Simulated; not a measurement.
# CaGaSiH: Wannier functions and tight-binding models, part 2 of 4

Where do the localised orbitals of CaGaSiH sit, how far are they spread, and how do the settings change that? The runs, in order: PBE, anion s p, 6×6×4; PBE, anion s p, 6×6×2; PBE, anion s p, 6×6×6; PBE, all s p, disentangled, 6×6×4; r2SCAN, anion s p, 6×6×4; r2SCAN, all s p, disentangled, 6×6×4; HSE06, anion s p, 6×6×4; HSE06, all s p, disentangled, 6×6×4 (level, trial orbitals, Wannier mesh).

Plane waves, PAW. The steps go on from the part before.

## (5) PBE, all s p, disentangled, 6×6×4

Contents of input.yaml:

```yaml
crystal:
  lattice:
    - [4.067977293, 0.0, 0.0]
    - [-2.0339886465, 3.5229716778, 0.0]
    - [0.0, 0.0, 4.7508591373]
  atoms:
    - { symbol: Ca, position: [0.3333333333, 0.6666666667, -0.000264272] }
    - { symbol: Ga, position: [0.0, 0.0, 0.5569730069] }
    - { symbol: Si, position: [0.6666666667, 0.3333333333, 0.4375134678] }
    - { symbol: H, position: [0.0, 0.0, 0.9212777974] }
kpoints:
  mp_grid: { grid: [6, 6, 4] }
  band_path:
    path:
      - [[0.0, 0.0, 0.0], [0.5, 1.147727801467e-17, -1.753510198994e-19], [0.3333333333333, 0.3333333333333, -3.507020397988e-19], [0.0, 0.0, 0.0], [4.954459207444e-51, 3.360344255588e-35, 0.5], [0.5, 1.138054105852e-17, 0.5], [0.3333333333333, 0.3333333333333, 0.5], [4.954459207444e-51, 3.360344255588e-35, 0.5]]
      - [[0.5, 1.138054105852e-17, 0.5], [0.5, 1.147727801467e-17, -1.753510198994e-19]]
      - [[0.3333333333333, 0.3333333333333, 0.5], [0.3333333333333, 0.3333333333333, -3.507020397988e-19]]
    npoints: 10
hamiltonian:
  xc: pbe
scf:
  occupations: { method: fixed }
  n_extra_bands: 13
output:
  forces: false
  stress: false
  eigenvalues: true
  wannier:
    kmesh: [6, 6, 4]
    projections:
      - { species: H, l: s, shell: 1 }
      - { species: Si, l: s, shell: 3 }
      - { species: Si, l: p, shell: 3 }
      - { species: Ga, l: s, shell: 4 }
      - { species: Ga, l: p, shell: 4 }
      - { species: Ca, l: s, shell: 4 }
      - { species: Ca, l: p, shell: 4 }
    minimise: true
    write_hr: true
    conv_tol: 1.0e-08
    max_iter: 3000
    disentanglement: { window: [-17.85, 24.41], frozen_window: [0.15, 9.91] }
```

Launch:

```bash
> dft run input.yaml --threads 4 --pin off --max-ram 3686MiB --backend cpu --events-out ev --progress --plain --runs-dir out
```

The program printed:

```text
Warning: RAYON_NUM_THREADS=4 ignored (pool sized by the plan → 4); use --threads N
Ca: the file doesn't list 4p, so it is added from the neutral free atom; the dataset's partial waves leave at most 9.7e-4 of an orbital's norm unspanned inside its sphere
scf.n_extra_bands = 13 over 14 filled bands (N_el = 28.0): the run solves 27 bands
Engine: dft, aarch64-unknown-linux-gnu
Pseudopotentials: kind: paw
Pseudopotential: Ca, paw, valence charge 10, recommended cutoff 420 eV (normal), Ca.paw
Pseudopotential: Ga, paw, valence charge 13, recommended cutoff 420 eV (normal), Ga.paw
Pseudopotential: Si, paw, valence charge 4, recommended cutoff 420 eV (normal), Si.paw
Pseudopotential: H, paw, valence charge 1, recommended cutoff 420 eV (normal), H.paw
Functional definition: PBE
  parameter kappa = 0.804
  parameter beta = 0.06672455060314922
  exchange = pbe_x(kappa = kappa, mu = beta*pi^2/3)
  correlation = pbe_c(beta = beta)
Crystal: 4 atoms, lattice volume = 68.086 Å³
Basis set: ecut = 420 eV, 1323 PW (Γ)
Bands: 27, of which v1, the nominal top of the filled ones, is band 14 counted from 1 (13 counted from 0)
Symmetry: 6 space group operations
Space group: P3m1 (ITA 156), of the structure as read, at distance tolerance 4.1e-5 Å
k-points: 24 of 144 (time reversal used)
Non-local potential: Ca, projectors of the file, l = 0: 3, l = 1: 2, l = 2: 2
Non-local potential: Ga, projectors of the file, l = 0: 2, l = 1: 2, l = 2: 3, l = 3: 1
Non-local potential: Si, projectors of the file, l = 0: 2, l = 1: 2, l = 2: 2
Non-local potential: H, projectors of the file, l = 0: 2, l = 1: 1
PAW form: soft (Blöchl's): semilocal exchange-correlation on the pseudo side does not see the compensation charge
PAW one-centre angular grid: Ca, 110 points (default); XC on 64 Gauss nodes
PAW one-centre angular grid: Ga, 590 points (default); XC on 64 Gauss nodes
PAW one-centre angular grid: Si, 110 points (default); XC on 64 Gauss nodes
PAW one-centre angular grid: H, 110 points (default); XC on 64 Gauss nodes
Initial density: superposition of atomic densities (neutral atoms: chi_scale 0, normalization atom), corrected by the library's trained network
Initial wavefunctions: pseudopotential atomic-orbital guess
Functional: x = pbe(κ = 0.804, μ = 0.2195149727645171), c = pbe(β = 0.06672455060314922)
SCF iter   1: F=—  HF=-6253.046198 eV  |F-HF|=—  |Δ(HF+E_count)|=         —  Δρ=2.92e-3  dr2=6.33e-3  ethr=1.77e-3  ⟨swp⟩=4.2  Hψ=2706  notcnv=0  defer=213
preconditioner: auto → Resta (q_TF=auto, 2.353 Å⁻¹)  ε∞=2.6  [insulator: Δε(μ)=0.252 eV  Ē_g=18.413 eV  n_scr=20 (ndim 8)  ℏωp=22.9 eV  f_vac=0.000  ε∞_Penn≈2.6]
SCF iter   2: F=—  HF=-6253.045481 eV  |F-HF|=—  |Δ(HF+E_count)|=   7.17e-4  Δρ=1.79e-3  dr2=2.20e-3  ethr=2.26e-5  ⟨swp⟩=2.5  Hψ=1032  notcnv=0  defer=262
SCF iter   3: F=—  HF=-6253.045588 eV  |F-HF|=—  |Δ(HF+E_count)|=   1.07e-4  Δρ=7.61e-4  dr2=4.37e-4  ethr=7.84e-6  ⟨swp⟩=2.0  Hψ=801  notcnv=0  defer=262
SCF iter   4: F=—  HF=-6253.045319 eV  |F-HF|=—  |Δ(HF+E_count)|=   2.69e-4  Δρ=1.85e-4  dr2=4.80e-5  ethr=1.56e-6  ⟨swp⟩=2.0  Hψ=800  notcnv=0  defer=262
SCF iter   5: F=—  HF=-6253.045313 eV  |F-HF|=—  |Δ(HF+E_count)|=   5.90e-6  Δρ=9.97e-5  dr2=9.31e-6  ethr=1.72e-7  ⟨swp⟩=2.8  Hψ=823  notcnv=0  defer=142
SCF iter   6: F=—  HF=-6253.045313 eV  |F-HF|=—  |Δ(HF+E_count)|=   2.26e-7  Δρ=1.77e-5  dr2=2.39e-7  ethr=3.33e-8  ⟨swp⟩=2.0  Hψ=748  notcnv=0  defer=172
SCF iter   7: F=-6253.045313 eV  HF=-6253.045313 eV  |F-HF|=1.85e-8  |Δ(HF+E_count)|=   1.93e-7  Δρ=5.25e-6  dr2=3.62e-8  ethr=3.57e-10  ⟨swp⟩=10.0  Hψ=3896  notcnv=0
SCF 1 converged in 7 iterations: F = -6253.045313 eV  dr2 = 3.62e-8
NSCF: frozen V_eff on 93 k-points
NSCF: frozen V_eff on 26 k-points
the Wannier pass solved 26 of the 144 points of its mesh, and has the states at the others by symmetry: states obtained by the crystal's operations at points that were solved too leave a residual of 2.31e-13 eV (read by the count's bands and the next), within 5.56e-6 eV
NSCF: frozen V_eff on 26 k-points
the Wannier pass solved 26 of the 144 points of its mesh, and has the states at the others by symmetry: states obtained by the crystal's operations at points that were solved too leave a residual of 2.41e-13 eV (read by the count's bands and the next), within 5.56e-6 eV
SCF converged after 7 iterations
Free energy (F): -6253.045313 eV
Harris-Foulkes:  -6253.045313 eV  (|F-HF|=1.85e-8)
Internal energy: -6253.045313 eV  (E = F + TS)
E sigma→0 (E₀):  -6253.045313 eV
Fermi energy:    8.150488 eV
--- Per-component energies (eV) ---
  E_band       = -184.744060
  E_kinetic    = 448.568523
  E_local      = -2888.807428  (includes V_loc(G=0)·N_el)
  E_nonlocal   = 514.131540
  E_hartree    = 1253.357937
  E_xc         = -271.780689
  E_vxc        = -289.309303  (∫ρ·V_xc dr)
  E_paw        = -3358.819889  (= ΣΔE_a)
  E_vpaw       = -476.044193  (= ΣTr[D̂ρ^β])
  E_aug_tail   = -0.001324  (compensation charges beyond the density's cutoff)
  E_ewald      = -1949.693982
  E_smearing   = -0.000000  (= −TS)
  E_closure    = -0.000000  (closes the sum)
  Σ components = -6253.045313   (vs F -6253.045313, Δ=0.00e0)
--- Band table (eV; the first three rows and the last of 24) ---
  k-point 0: bands = ["-33.1715", "-14.2553", "-14.1356", "-14.1356", "-6.9570", "-6.8908", "-6.8908", "-6.8357", "-6.8357", "-2.6002", "3.3637", "5.9193", "7.3507", "7.3507", "9.2702", "11.0905", "11.0905", "11.6256", "11.6256", "11.8769", "11.8769", "11.8872", "14.0968", "15.1170", "16.7984", "16.7984", "17.7392"]
  k-point 1: bands = ["-33.1713", "-14.2647", "-14.1351", "-14.1351", "-6.9519", "-6.8912", "-6.8912", "-6.8360", "-6.8360", "-2.3430", "2.1768", "7.1323", "7.5791", "7.5791", "9.6153", "10.0988", "10.0988", "11.1374", "11.1374", "11.7054", "13.2512", "13.2512", "13.4692", "16.3788", "17.3268", "17.5159", "17.5159"]
  k-point 2: bands = ["-33.1711", "-14.2740", "-14.1346", "-14.1346", "-6.9469", "-6.8917", "-6.8917", "-6.8362", "-6.8362", "-2.0110", "1.2785", "7.8940", "7.8940", "8.1505", "9.5904", "9.5904", "9.7418", "10.5357", "10.5357", "11.1037", "14.7765", "14.7765", "15.1594", "15.6573", "16.7591", "17.1268", "17.1268"]
  k-point 23: bands = ["-33.1641", "-14.2518", "-14.2058", "-14.1925", "-6.9152", "-6.9056", "-6.8769", "-6.8383", "-6.8340", "0.6786", "0.7187", "3.3554", "4.3514", "6.2145", "9.7828", "11.7563", "11.8275", "12.0534", "12.5050", "12.6139", "14.0291", "14.5941", "14.8297", "15.2647", "16.8246", "18.1182", "19.3411"]
Wannier search: line search 1 of at most 3000: gauge-dependent spread (as the search counts it) 55.2499104 Å², largest recent change 2.8e1 Å² and fall left 1.7e1 Å² against conv_tol 1.0e-8 Å², 0 stops escaped
WARN: <dir> by an estimate from the overlaps, the levels of the selected subspace lie 0.021 eV from the frozen bands on average, midway between mesh points. Up to 0.02 eV counts as a good interpolation. More projections, another frozen window or a finer output.wannier.kmesh can bring them closer
```

Wall time 13 s (4 threads of Arm Neoverse V1, shared host); peak memory 0.43 GiB.

wannier.win, as written (k points left out):

```
! dft wannier90 interface
! projections by site (counted from 0) and shell: 3 1S, 2 3S, 2 3P, 1 4S, 1 4P, 0 4S, 0 4P
! states of the run's bands (counted from 1): 1-1, 5-5, 10-34
num_bands = 27
num_wann  = 13
num_iter  = 2000
conv_tol = 1e-8
conv_window = 5
dis_win_min = -17.85
dis_win_max = 24.41
dis_froz_min = 0.15
dis_froz_max = 9.91
dis_num_iter = 10000
guiding_centres = true
shell_list = 2 1
write_hr = true

begin unit_cell_cart
Ang
  4.067977293025257  0.0  0.0
  -2.0339886465126287  3.5229716777781266  0.0
  0.0  0.0  4.7508591373
end unit_cell_cart

begin atoms_frac
Ca  0.3333333333333333  0.6666666666666667  -0.000264272
Ga  0.0  0.0  0.5569730069
Si  0.6666666666666667  0.3333333333333333  0.4375134678
H  0.0  0.0  0.9212777974
end atoms_frac

mp_grid = 6 6 4
```

The windows are typed on the program's own energy scale, on which the last band filled by count tops at 8.15 eV.

The head of wannier.spreads.toml:

```toml
omega_i_ang2 = 22.462065526638295
omega_d_ang2 = 0.032939539490339856
omega_od_ang2 = 3.0680805595297977
omega_total_ang2 = 25.56308562565843
least_projectability = 7.560258926259111e-5
b_vectors_match_mmn = true
n_iter = 66
converged = true
rejected_fitted_steps = 4
dis_converged = true
dis_n_iter = 1625
dis_n_moved = 0
dis_level_miss = 0.020608048668089553
```

The functions (centres in Å, on-site energies from the top of the filled bands):

```tsv
n	x	y	z	spread (Å²)	on-site (eV)	nearest atoms	distance (Å)
1	0.000	0.000	4.463	1.320	-1.909	H4	0.09
2	2.034	1.174	2.647	1.910	-1.349	Si3	0.57
3	2.527	1.459	1.679	2.092	-0.012	Si3	0.70
4	1.541	1.459	1.679	2.092	-0.012	Si3	0.70
5	2.034	0.605	1.679	2.092	-0.012	Si3	0.70
6	0.756	-0.437	3.122	2.107	0.620	Ga2	0.99
7	0.000	0.000	1.813	1.867	1.090	Ga2	0.83
8	-0.756	-0.437	3.122	2.107	0.620	Ga2	0.99
9	0.000	0.873	3.122	2.107	0.620	Ga2	0.99
10	0.000	2.404	-0.029	1.686	3.813	Ca1	0.06
11	0.000	2.349	1.818	2.812	4.846	Ca1	1.82
12	4.020	2.321	-0.029	1.686	3.813	Ca1	0.06
13	-1.986	5.844	-0.029	1.686	3.813	Ca1	0.06
```

The largest hoppings ⟨m, 0|H|n, R⟩, one of each Hermitian pair (moduli):

```tsv
m	n	R	distance (Å)	|t| (eV)
1	8	0 0 0	1.60	2.368
1	9	0 0 0	1.60	2.368
1	6	0 0 0	1.60	2.368
3	11	1 0 0	1.79	2.346
4	11	0 0 0	1.79	2.346
11	5	0 1 0	1.79	2.346
4	5	0 0 0	0.99	1.904
3	5	0 0 0	0.99	1.904
```

Interpolated bands at the corners of the path, eV from the top of the filled bands (the lowest 5 left out):

```tsv
point	e6	e7	e8	e9	e10	e11	e12	e13
Γ	1.12	3.25	3.25	3.76	3.76	4.00	6.98	9.07
M	0.26	1.49	3.41	3.51	4.68	6.23	8.33	11.10
K	0.51	2.83	3.51	4.94	5.96	6.39	6.80	7.92
Γ	1.12	3.25	3.25	3.76	3.76	4.00	6.98	9.07
A	1.44	1.44	1.59	2.87	2.87	2.99	7.63	9.62
L	1.17	3.01	4.41	4.54	5.22	6.34	7.65	10.52
H	1.63	4.05	4.11	4.40	5.56	6.94	6.99	7.41
A	1.44	1.44	1.59	2.87	2.87	2.99	7.63	9.62
L	1.17	3.01	4.41	4.54	5.22	6.34	7.65	10.52
M	0.26	1.49	3.41	3.51	4.68	6.23	8.33	11.10
H	1.63	4.05	4.11	4.40	5.56	6.94	6.99	7.41
K	0.51	2.83	3.51	4.94	5.96	6.39	6.80	7.92
```

Along the path each interpolated band stays within 0.05, 0.01, 0.03, 0.04, 0.03, 0.30, 0.57, 0.81, 0.75, 0.64, 0.62, 1.45 and so on, 0.81 at most for the rest, eV of the nearest computed level, from the lowest band up; bands outside the frozen window needn't match, and between the mesh's points a coarse mesh lets the others stray too.

Misses of an eV or more mean that the model does not follow those bands.

The least projectability is 0.00: some state is hardly reached by the trial orbitals.

## (6) r2SCAN, anion s p, 6×6×4

input.yaml, as its differences from that of step 5:

```diff
@@ -19,6 +19,6 @@
 hamiltonian:
-  xc: pbe
+  xc: r2scan
 scf:
   occupations: { method: fixed }
-  n_extra_bands: 13
+  n_extra_bands: 6
 output:
@@ -29,10 +29,3 @@
     kmesh: [6, 6, 4]
-    projections:
-      - { species: H, l: s, shell: 1 }
-      - { species: Si, l: s, shell: 3 }
-      - { species: Si, l: p, shell: 3 }
-      - { species: Ga, l: s, shell: 4 }
-      - { species: Ga, l: p, shell: 4 }
-      - { species: Ca, l: s, shell: 4 }
-      - { species: Ca, l: p, shell: 4 }
+    projections: [{ species: H, l: s, shell: 1 }]
     minimise: true
@@ -41,2 +34,5 @@
     max_iter: 3000
-    disentanglement: { window: [-17.85, 24.41], frozen_window: [0.15, 9.91] }
+  write_density: true
+  write_potential: true
+  elf: true
+  volumetric_format: npy
```

Launch:

```bash
> dft run input.yaml --threads 4 --pin off --max-ram 3686MiB --backend cpu --events-out ev --progress --plain --runs-dir out
```

The program printed, shortened:

```text
Warning: RAYON_NUM_THREADS=4 ignored (pool sized by the plan → 4); use --threads N
scf.n_extra_bands = 6 over 14 filled bands (N_el = 28.0): the run solves 20 bands
[...]
Pseudopotentials: kind: paw
Pseudopotential: Ca, paw, valence charge 10, recommended cutoff 500 eV (meta_gga), Ca.paw
Pseudopotential: Ga, paw, valence charge 13, recommended cutoff 500 eV (meta_gga), Ga.paw
Pseudopotential: Si, paw, valence charge 4, recommended cutoff 500 eV (meta_gga), Si.paw
[...]
E sigma→0 (E₀):  -6268.791012 eV
Fermi energy:    8.065023 eV
[...]
--- Band table (eV; the first three rows and the last of 24) ---
  k-point 0: bands = ["-35.0090", "-15.2111", "-15.0879", "-15.0879", "-7.4931", "-7.4162", "-7.4162", "-7.3569", "-7.3569", "-3.1457", "3.0647", "5.8066", "7.2745", "7.2745", "9.4936", "11.2397", "11.2397", "11.9372", "11.9372", "12.1690"]
[...]
Wannier search: line search 1 of at most 3000: gauge-dependent spread (as the search counts it) 0.0229696 Å², largest recent change 9.5e-3 Å² and fall left 2.2e-32 Å² against conv_tol 1.0e-8 Å², 0 stops escaped
```

Wall time 7.5 s (4 threads of Arm Neoverse V1, shared host); peak memory 0.51 GiB.

wannier.win names the bands that the functions span: combinations of 10-13 (counted from 1; 14 are filled). Combinations are drawn from entangled bands, so such a model needn't follow any one band.

The head of wannier.spreads.toml:

```toml
omega_i_ang2 = 4.249722166419925
omega_d_ang2 = 0.02296956541554501
omega_od_ang2 = 0
omega_total_ang2 = 4.2726917318354705
least_projectability = 0.7302060951395706
b_vectors_match_mmn = true
n_iter = 6
converged = true
rejected_fitted_steps = 0
```

The functions (centres in Å, on-site energies from the top of the filled bands):

```tsv
n	x	y	z	spread (Å²)	on-site (eV)	nearest atoms	distance (Å)
1	0.000	0.000	4.014	4.273	-6.477	H4	0.36
```

Along the path each interpolated band stays within 2.08 eV of the nearest computed level, from the lowest band up.

Misses of an eV or more mean that the model does not follow those bands.

(Part 2 of 4 ends here.)
